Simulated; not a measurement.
# AlFGaH₃OSi: one molecule under many settings

Aim: run AlFGaH₃OSi under a spread of inputs, and see what each costs and gives.

The runs use an electronic-structure code, Gaussian basis; the settings change from run to run.

### Step 1. The geometry

The structure was relaxed beforehand with PBE0-D4 in a triple-zeta def2 set.

SMILES `F[SiH2][Al]1[O][GaH]1`, 8 atoms, charge 0, spin multiplicity 1.

Atoms are counted from 1 here; the program's logs count them from 0.

Bond lengths: F1–Si2 1.609 Å, Si2–Al3 2.476 Å, Si2–H6 1.489 Å, Si2–H7 1.488 Å, Al3–O4 1.707 Å, Al3–Ga5 2.349 Å, O4–Ga5 1.884 Å, Ga5–H8 1.567 Å. Angles: F1–Si2–Al3 108.7°, F1–Si2–H6 107.6°, F1–Si2–H7 107.6°, Al3–Si2–H6 112.2°, Al3–Si2–H7 112.2°, H6–Si2–H7 108.4°, Si2–Al3–O4 134.3°, Si2–Al3–Ga5 173.2°, O4–Al3–Ga5 52.5°, Al3–O4–Ga5 81.5°, Al3–Ga5–O4 46.0°, Al3–Ga5–H8 165.8°, O4–Ga5–H8 119.8°.

### Step 2. revPBE0/aug-pcseg-2

This run has a grid of angular degree 47, D3(BJ) with three-body dispersion, the search for lower states set to full.

Input file in.yaml:

```yaml
crystal:
  periodic: [false, false, false]
  atoms:
    - {symbol: F, position_ang: [0.007156, 2.159854, 2.013147]}
    - {symbol: Si, position_ang: [0.670831, 1.739399, 0.608661]}
    - {symbol: Al, position_ang: [-0.236097, -0.461852, -0.071448]}
    - {symbol: O, position_ang: [0.009612, -1.489322, -1.412421]}
    - {symbol: Ga, position_ang: [-1.246394, -2.541897, -0.482488]}
    - {symbol: H, position_ang: [0.351242, 2.807377, -0.377710]}
    - {symbol: H, position_ang: [2.146415, 1.703897, 0.800811]}
    - {symbol: H, position_ang: [-1.702756, -3.917447, -1.078552]}
basis:
  gaussian: {orbitals: aug-pcseg-2, final_grid: {core_spheres: 20, valence_spheres: 16, degree: 47}}
hamiltonian: {xc: {name: revPBE0}, dispersion: d3bjatm}
scf: {lower_state_search: full}
output: {forces: true}
```

Started as:

```bash
dft run in.yaml --threads 4 --pin off --events-out ev --progress --plain --max-ram 10444MiB
```

Standard output:

```text
Functional definition: revPBE0
  name "revPBE0"
  cite "Zhang & Yang, Phys. Rev. Lett. 80, 890 (1998) doi:10.1103/PhysRevLett.80.890"
  cite "Adamo & Barone, J. Chem. Phys. 110, 6158 (1999) doi:10.1063/1.478522"
  cite "Perdew, Burke & Ernzerhof, Phys. Rev. Lett. 77, 3865 (1996) doi:10.1103/PhysRevLett.77.3865"
  parameter a = 0.25
  parameter kappa = 1.245
  parameter beta = 0.06672455060314922
  exchange = (1 - a)*pbe_x(kappa = kappa, mu = beta*pi^2/3) + a*exact_x
  correlation = pbe_c(beta = beta)
1727 factors; their error is unknown
mean field evaluation 1: about -71650.4931 eV, gradient 7.9e1 eV
mean field evaluation 2: about -71504.0772 eV, gradient 2.0e2 eV
mean field evaluation 4: about -71661.0781 eV, gradient 2.3e1 eV
mean field evaluation 8: about -71661.8054 eV, gradient 1.8e-1 eV
mean field evaluation 16: about -71662.0643 eV, gradient 1.1e-3 eV
mean field evaluation 32: about -71631.9829 eV, gradient 4.6e1 eV
mean field -71662.06430485 eV, -2633.5322889115 hartree, gradient 4.5e-5 eV, S^2 0.000000; 0 other end points of the search recorded, 0 dependent functions left out
the calculation of the forces begins
reference -71662.06437125 eV, -2633.5322913516 hartree; 39, 39 occupied and 281, 281 virtual orbitals, 1727 factors
Total energy: -71662.37713714 eV, -2633.5437852862 hartree
Atom 0 at     0.007156     2.159854     2.013147 Å, force    -0.047628     0.041249     0.111510 eV/Å
Atom 1 at     0.670831     1.739399     0.608661 Å, force     0.054363     0.013442    -0.071182 eV/Å
Atom 2 at    -0.236097    -0.461852    -0.071448 Å, force    -0.000574     0.060127     0.056674 eV/Å
Atom 3 at     0.009612    -1.489322    -1.412421 Å, force     0.073211     0.002541    -0.109381 eV/Å
Atom 4 at    -1.246394    -2.541897    -0.482488 Å, force    -0.091778    -0.132948     0.015107 eV/Å
Atom 5 at     0.351242     2.807377    -0.377710 Å, force     0.000608     0.003817    -0.010886 eV/Å
Atom 6 at     2.146415     1.703897     0.800811 Å, force     0.011034    -0.002187    -0.004199 eV/Å
Atom 7 at    -1.702756    -3.917447    -1.078552 Å, force     0.000764     0.013959     0.012357 eV/Å
Dipole moment:    -0.055817     0.024224     0.109194 e Å
```

Wall time 14 s (4 threads of Intel Xeon Platinum 8488C, shared host); peak memory 1.6 GiB.

Largest force 0.162 eV/Å, dipole 0.60 D.

### Step 3. PBE0/def2-TZVP

Options: D3(BJ) with three-body dispersion, the search for lower states set to full.

in.yaml, as its differences from that of step 2:

```diff
@@ -12,4 +12,4 @@
 basis:
-  gaussian: {orbitals: aug-pcseg-2, final_grid: {core_spheres: 20, valence_spheres: 16, degree: 47}}
-hamiltonian: {xc: {name: revPBE0}, dispersion: d3bjatm}
+  gaussian: {orbitals: def2-TZVP}
+hamiltonian: {xc: {name: PBE0}, dispersion: d3bjatm}
 scf: {lower_state_search: full}
```

Launched as before.

Standard output:

```text
Functional definition: PBE0
  name "PBE0"
  cite "Adamo & Barone, J. Chem. Phys. 110, 6158 (1999) doi:10.1063/1.478522"
  cite "Perdew, Burke & Ernzerhof, Phys. Rev. Lett. 77, 3865 (1996) doi:10.1103/PhysRevLett.77.3865"
  parent pbe
  parameter a = 0.25
  parameter kappa = 0.804
  parameter beta = 0.06672455060314922
  exchange = (1 - a)*pbe_x(kappa = kappa, mu = beta*pi^2/3) + a*exact_x
  correlation = pbe_c(beta = beta)
1399 factors; their error is unknown
mean field evaluation 1: about -71641.1275 eV, gradient 7.8e1 eV
mean field evaluation 2: about -71502.0741 eV, gradient 2.0e2 eV
mean field evaluation 4: about -71651.1106 eV, gradient 2.2e1 eV
mean field evaluation 8: about -71651.6899 eV, gradient 2.1e-1 eV
mean field evaluation 16: about -71651.9362 eV, gradient 4.0e-4 eV
mean field evaluation 32: about -71617.9524 eV, gradient 5.6e1 eV
mean field -71651.93616472 eV, -2633.1600866268 hartree, gradient 2.7e-5 eV, S^2 0.000000; 0 other end points of the search recorded, 0 dependent functions left out
the calculation of the forces begins
reference -71651.93620134 eV, -2633.1600879725 hartree; 39, 39 occupied and 163, 163 virtual orbitals, 1399 factors
Total energy: -71652.07736821 eV, -2633.1652757593 hartree
Atom 0 at     0.007156     2.159854     2.013147 Å, force     0.001457     0.002125     0.000117 eV/Å
Atom 1 at     0.670831     1.739399     0.608661 Å, force     0.000968    -0.000146    -0.002595 eV/Å
Atom 2 at    -0.236097    -0.461852    -0.071448 Å, force     0.003562     0.009404     0.002602 eV/Å
Atom 3 at     0.009612    -1.489322    -1.412421 Å, force    -0.000996    -0.004219    -0.002361 eV/Å
Atom 4 at    -1.246394    -2.541897    -0.482488 Å, force    -0.000058    -0.000284    -0.000351 eV/Å
Atom 5 at     0.351242     2.807377    -0.377710 Å, force     0.000563    -0.004337     0.003742 eV/Å
Atom 6 at     2.146415     1.703897     0.800811 Å, force    -0.005126    -0.000443    -0.000145 eV/Å
Atom 7 at    -1.702756    -3.917447    -1.078552 Å, force    -0.000370    -0.002100    -0.001010 eV/Å
Dipole moment:    -0.050282     0.030055     0.106211 e Å
```

It took 3.7 s on 4 threads of Intel Xeon Platinum 8488C, shared host; peak memory 0.82 GiB.

Largest force 0.010 eV/Å, dipole 0.58 D.

### Step 4. RPA/def2-TZVPP

Options: coordinates scaled by 1.12.

Input file in.yaml:

```yaml
crystal:
  periodic: [false, false, false]
  atoms:
    - {symbol: F, position_ang: [0.008014, 2.419037, 2.254725]}
    - {symbol: Si, position_ang: [0.751331, 1.948127, 0.681700]}
    - {symbol: Al, position_ang: [-0.264428, -0.517274, -0.080021]}
    - {symbol: O, position_ang: [0.010765, -1.668041, -1.581911]}
    - {symbol: Ga, position_ang: [-1.395961, -2.846924, -0.540387]}
    - {symbol: H, position_ang: [0.393392, 3.144262, -0.423036]}
    - {symbol: H, position_ang: [2.403985, 1.908365, 0.896908]}
    - {symbol: H, position_ang: [-1.907087, -4.387541, -1.207978]}
basis:
  gaussian: {orbitals: def2-TZVPP}
hamiltonian: {xc: {name: HF}}
correlation: {method: rpa}
```

The command is unchanged.

Standard output:

```text
Functional definition: HF
  name "HF"
  cite "Fock, Z. Phys. 61, 126 (1930) doi:10.1007/BF01340294"
  parent pbe
  exchange = exact_x
  correlation = 0
1467 factors; integrals over basis functions are off by at most 1.2e-3 eV
mean field evaluation 1: about -71562.4242 eV, gradient 6.3e1 eV
mean field evaluation 2: about -71562.5971 eV, gradient 6.3e1 eV
mean field evaluation 4: about -71571.5177 eV, gradient 1.1e1 eV
mean field evaluation 8: about -71571.9173 eV, gradient 1.1e0 eV
mean field evaluation 16: about -71571.9294 eV, gradient 2.4e-6 eV
mean field -71571.92944705 eV, -2630.2198939830 hartree, gradient 2.4e-6 eV, S^2 0.000000; 1 other end points of the search recorded, 0 dependent functions left out; unrestricted orbitals would lower it
21 core orbitals not correlated: weight in the atoms' cores, before any rotation towards them, 1.000 or more for the frozen orbitals, at most 0.000 for the correlated occupied ones
reference -71571.92944705 eV, -2630.2198939830 hartree; 18, 18 occupied and 197, 197 virtual orbitals, 1467 factors
Total energy: -71600.06860154 eV, -2631.2539888369 hartree
```

Run time: 5 s. Hardware: 4 threads of Intel Xeon Platinum 8488C, shared host; peak memory 0.61 GiB.

### Step 5. B2GP-PLYP/6-31G

This run has atoms shaken by 0.08 Å.

Input file in.yaml:

```yaml
crystal:
  periodic: [false, false, false]
  atoms:
    - {symbol: F, position_ang: [-0.097032, 2.092392, 2.131671]}
    - {symbol: Si, position_ang: [0.647198, 1.806933, 0.660376]}
    - {symbol: Al, position_ang: [-0.040219, -0.524450, -0.022038]}
    - {symbol: O, position_ang: [0.040093, -1.417082, -1.481290]}
    - {symbol: Ga, position_ang: [-1.250749, -2.586312, -0.600813]}
    - {symbol: H, position_ang: [0.395222, 2.746288, -0.455920]}
    - {symbol: H, position_ang: [2.032441, 1.639852, 0.753919]}
    - {symbol: H, position_ang: [-1.619599, -3.985041, -0.980792]}
basis:
  gaussian: {orbitals: 6-31G}
hamiltonian: {xc: {name: B2GP-PLYP}}
output: {forces: true}
```

The command is unchanged.

Standard output:

```text
Functional definition: B2GP-PLYP
  name "B2GP-PLYP"
  cite "Karton, Tarnopolsky, Lamère, Schatz & Martin, J. Phys. Chem. A 112, 12868 (2008) doi:10.1021/jp801805p"
  cite "Becke, Phys. Rev. A 38, 3098 (1988) doi:10.1103/PhysRevA.38.3098"
  cite "Lee, Yang & Parr, Phys. Rev. B 37, 785 (1988) doi:10.1103/PhysRevB.37.785"
  parameter a = 0.65
  parameter c = 0.36
  exchange = (1 - a)*b88_x + a*exact_x
  correlation = (1 - c)*lyp_c + c*(mp2_os + mp2_ss)
777 factors; integrals over basis functions are off by at most 6.5e-4 eV
mean field evaluation 1: about -71609.2521 eV, gradient 6.3e1 eV
mean field evaluation 2: about -71609.3492 eV, gradient 6.3e1 eV
mean field evaluation 4: about -71617.2921 eV, gradient 1.3e1 eV
mean field evaluation 8: about -71617.6572 eV, gradient 5.7e-1 eV
mean field evaluation 16: about -71617.6598 eV, gradient 6.9e-4 eV
mean field -71617.65982967 eV, -2631.9004545469 hartree, gradient 7.1e-6 eV, S^2 0.000000; 0 other end points of the search recorded, 0 dependent functions left out
21 core orbitals not correlated: weight in the atoms' cores, before any rotation towards them, 1.000 or more for the frozen orbitals, at most 0.000 for the correlated occupied ones
reference -71617.65997509 eV, -2631.9004598911 hartree; 18, 18 occupied and 40, 40 virtual orbitals, 777 factors
second order -17.97248269 eV of doubles, -0.00000000 eV of singles
the calculation of the forces begins
Total energy: -71624.13006886 eV, -2632.1382314514 hartree
Atom 0 at    -0.097032     2.092392     2.131671 Å, force    -0.340840     0.664833     0.813133 eV/Å
Atom 1 at     0.647198     1.806933     0.660376 Å, force    -1.376070    -1.777886    -1.607935 eV/Å
Atom 2 at    -0.040219    -0.524450    -0.022038 Å, force    -0.659531     1.185570     1.581900 eV/Å
Atom 3 at     0.040093    -1.417082    -1.481290 Å, force    -0.170681    -1.511315    -1.563257 eV/Å
Atom 4 at    -1.250749    -2.586312    -0.600813 Å, force     0.893945     1.559566     0.599184 eV/Å
Atom 5 at     0.395222     2.746288    -0.455920 Å, force    -0.331570     0.583986     0.159027 eV/Å
Atom 6 at     2.032441     1.639852     0.753919 Å, force     2.268325     0.251128     0.601284 eV/Å
Atom 7 at    -1.619599    -3.985041    -0.980792 Å, force    -0.283578    -0.955882    -0.583336 eV/Å
Dipole moment:     0.041395     0.002243     0.010923 e Å
```

Wall time 2.5 s (4 threads of Intel Xeon Platinum 8488C, shared host).

Largest force 2.764 eV/Å, dipole 0.21 D.

### Step 6. revPBE0/6-31G*

This run has charge +1, multiplicity 2, atoms shaken by 0.08 Å.

Input file in.yaml:

```yaml
crystal:
  periodic: [false, false, false]
  atoms:
    - {symbol: F, position_ang: [-0.048206, 2.243034, 1.938850]}
    - {symbol: Si, position_ang: [0.680779, 1.754502, 0.551499]}
    - {symbol: Al, position_ang: [-0.211140, -0.512955, -0.134378]}
    - {symbol: O, position_ang: [0.030812, -1.493209, -1.483377]}
    - {symbol: Ga, position_ang: [-1.282701, -2.448745, -0.613515]}
    - {symbol: H, position_ang: [0.381848, 2.865259, -0.493518]}
    - {symbol: H, position_ang: [2.288114, 1.625967, 0.849244]}
    - {symbol: H, position_ang: [-1.728748, -3.722064, -1.121566]}
basis:
  gaussian: {orbitals: "6-31G*"}
total_charge: 1
magnetization: {spin_polarized: true, initial_magnetization: 1}
hamiltonian: {xc: {name: revPBE0}}
```

The command is unchanged.

Standard output:

```text
Functional definition: revPBE0
  name "revPBE0"
  cite "Zhang & Yang, Phys. Rev. Lett. 80, 890 (1998) doi:10.1103/PhysRevLett.80.890"
  cite "Adamo & Barone, J. Chem. Phys. 110, 6158 (1999) doi:10.1063/1.478522"
  cite "Perdew, Burke & Ernzerhof, Phys. Rev. Lett. 77, 3865 (1996) doi:10.1103/PhysRevLett.77.3865"
  parameter a = 0.25
  parameter kappa = 1.245
  parameter beta = 0.06672455060314922
  exchange = (1 - a)*pbe_x(kappa = kappa, mu = beta*pi^2/3) + a*exact_x
  correlation = pbe_c(beta = beta)
988 factors; integrals over basis functions are off by at most 8.8e-4 eV
mean field evaluation 1: about -71622.3604 eV, gradient 7.1e1 eV
mean field evaluation 2: about -71442.8991 eV, gradient 1.6e2 eV
mean field evaluation 4: about -71638.8360 eV, gradient 2.7e1 eV
mean field evaluation 8: about -71641.2280 eV, gradient 1.1e0 eV
mean field evaluation 16: about -71641.3397 eV, gradient 1.1e-2 eV
mean field -71641.33972800 eV, -2632.7706747599 hartree, gradient 5.5e-5 eV, S^2 0.756417; 0 other end points of the search recorded, 0 dependent functions left out
reference -71641.33978267 eV, -2632.7706767688 hartree; 39, 38 occupied and 70, 71 virtual orbitals, 988 factors
Total energy: -71641.33978267 eV, -2632.7706767688 hartree
```

Run time: 2 s. Hardware: 4 threads of Intel Xeon Platinum 8488C, shared host; peak memory 0.37 GiB.

⟨S²⟩ 0.756.

(Continued in part 2 of 2.)
